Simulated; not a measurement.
Relaxation of a periodic cell of 21 atoms, Al₁₂Ni₈H (host Al3Ni2, host structure P-3m1, interstitial H), to a largest force component of 0.08 eV/Å in at most 25 steps.

Computed with DFT PBE, scalar-relativistic, plane waves, PAW. Settings: accuracy low, cutoff 420 eV, k mesh 3x3x2, fermi-dirac smearing 0.05 eV, spin collinear.

```xyz
21
Lattice="-1.9971 3.4591 4.8809 3.9942 0.0000 4.8809 3.9942 6.9181 0.0000" Properties=species:S:1:pos:R:3:forces:R:3
Al 0.000 0.000 0.000 0.03 -0.03 0.02
Al 0.000 2.306 3.163 0.04 -0.04 -0.10
Al 1.997 1.153 1.718 -0.06 0.03 0.10
Ni 3.994 2.306 5.596 0.12 0.02 0.02
Ni 1.997 1.153 4.165 -0.12 0.02 0.04
Al 1.997 3.459 0.000 0.00 -0.02 -0.05
Al 1.997 5.765 3.163 -0.05 -0.01 -0.07
Al 3.994 4.612 1.718 0.06 -0.11 0.12
Ni 5.991 5.765 5.596 0.13 -0.12 -0.13
Ni 3.994 4.612 4.165 -0.20 0.10 0.15
Al 1.997 3.459 4.881 0.00 0.01 -0.03
Al 1.997 5.765 8.044 0.04 0.03 -0.09
Al 3.994 4.612 6.599 0.02 0.07 0.11
Ni 1.997 5.765 5.596 -0.20 -0.13 -0.05
Ni 0.000 4.612 4.165 -0.02 -0.11 -0.05
Al 3.994 6.918 4.881 0.00 -0.06 0.11
Al 3.994 9.224 8.044 0.01 -0.14 -0.05
Al 5.991 8.071 6.599 -0.04 -0.11 0.12
Ni 3.994 9.224 5.596 0.02 0.24 -0.08
Ni 1.997 8.071 4.165 0.22 0.06 0.11
H 3.931 7.193 7.166 -0.01 0.28 -0.19
```

Q: Where does it end, and by what steps?

A: The run converged. Limits of this set-up: coarse k mesh, a small cell, in which the defect meets its images, a typed lattice constant that wasn't relaxed here, low accuracy level. After 7 steps the energy has fallen by 0.900 eV; H21 moved furthest, 0.95 Å. Joined: Ni19–H21 (2.57 → 1.53 Å).

| step | energy less start (eV) | largest force component (eV/Å) | accepted |
| --- | --- | --- | --- |
| 0 | 0.0000 | 0.284 | yes |
| 1 | -0.1091 | 0.419 | yes |
| 2 | -0.2535 | 0.647 | yes |
| 3 | -0.4786 | 0.912 | yes |
| 4 | -0.7744 | 0.837 | yes |
| 5 | -0.8230 | 1.309 | yes |
| 6 | -0.8940 | 0.192 | yes |
| 7 | -0.9004 | 0.048 | yes |

```xyz
21
Lattice="-1.9971 3.4591 4.8809 3.9942 0.0000 4.8809 3.9942 6.9181 0.0000" Properties=species:S:1:pos:R:3
Al 0.001 -0.044 0.022
Al 0.012 2.285 3.191
Al 1.998 1.134 1.753
Ni 4.004 2.272 5.627
Ni 1.998 1.118 4.194
Al 1.991 3.418 0.015
Al 1.962 5.721 3.197
Al 3.913 4.555 1.751
Ni 5.978 5.733 5.640
Ni 3.988 4.570 4.175
Al 2.002 3.424 4.922
Al 2.000 5.720 8.067
Al 3.986 4.580 6.627
Ni 1.996 5.736 5.625
Ni -0.009 4.549 4.208
Al 3.982 6.864 4.817
Al 4.007 9.225 8.110
Al 6.069 8.016 6.636
Ni 3.999 9.160 5.648
Ni 1.987 8.038 4.180
H 3.987 7.972 6.618
```

Whether the end is a true minimum wasn't checked by a vibrational analysis.

Run time: 2.8 min on 4 threads of Intel(R) Xeon(R) Platinum 8259CL CPU @ 2.50GHz (Skylake/Cascade Lake), with other jobs on the host, peak memory 1.2 GiB.
